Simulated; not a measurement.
Crystal: TiTeS.

```
CELL_PARAMETERS angstrom
3.60350 0.00000 0.00000
-1.80175 3.12072 0.00000
0.00000 0.00000 6.52559
ATOMIC_POSITIONS crystal
Te 0.00000 0.00000 0.74701
Ti 0.33333 0.66667 0.03327
S 0.66667 0.33333 0.21972
```

The cell comes from a database or a generator and needn't be the stable form of this composition.

* Program: an electronic-structure code
* Task: relaxation of cell and atoms
* Functional: RPBE
* Potentials or basis: built-in PAW
* Cutoff: 420 eV (not typed: the program's choice for these potentials)
* k mesh: 9 × 9 × 4
* Occupations: fermi-dirac, width 0.05 eV
* Spin: no spin polarisation

At the start: volume 24.46 Å³/atom.

How do energy, volume and symmetry change on relaxing?

It ends after 13 steps and the volume is 31.26 Å³/atom (+27.8 %); space group P3m1 (No. 156, to 0.05 Å).

Step by step:
```
step  energy change (eV)  largest force (eV/Å)  volume (Å³)
   1              0.0000                0.2379        73.38
   2             -0.0466                0.2005        79.37
   3             -0.0682                0.0547        83.24
   4             -0.0768                0.0298        85.53
   5             -0.0771                0.0126        85.82
   6             -0.0771                0.0004        85.75
   7             -0.0845                0.0008        85.75
   8             -0.0890                0.0062        87.84
   9             -0.0930                0.0372        91.42
  10             -0.0936                0.0060        92.70
  11             -0.0935                0.0102        93.91
  12             -0.0936                0.0006        93.79
  13             -0.0950                0.0004        93.79
```

Final structure:
```yaml
crystal:
  lattice:
    - [3.64177, 0.00000, 0.00000]
    - [-1.82089, 3.15387, 0.00000]
    - [0.00000, 0.00000, 8.16598]
  atoms:
    - { symbol: Te, position: [0.00000, 0.00000, 0.79544] }
    - { symbol: Ti, position: [0.33333, 0.66667, 0.02806] }
    - { symbol: S, position: [0.66667, 0.33333, 0.17651] }
```

Caveat: the volume moved by over 15 %; the plane-wave basis is chosen anew once the cell has moved, so the energies of steps on either side of that aren't comparable; this functional lacks dispersion, which binds the layers, so the pressure and a relaxed spacing across them are unreliable, and here the layers came unbound; the PAW data sets come from PBE, with cores solved anew for the run's functional, which leaves a small shift of forces and pressure.

Time and hardware: the RPBE cell relaxation behind this (3 atoms in its input) needed 64 s of wall time on 2 threads of Arm Neoverse V1, with a peak memory of 0.44 GiB. The command was `dft run input.yaml --threads 2 --pin off --max-ram 5632MiB --backend cpu --events-out ev --progress --plain --runs-dir out`. The host was shared, so the time is rough. The program was a development build.
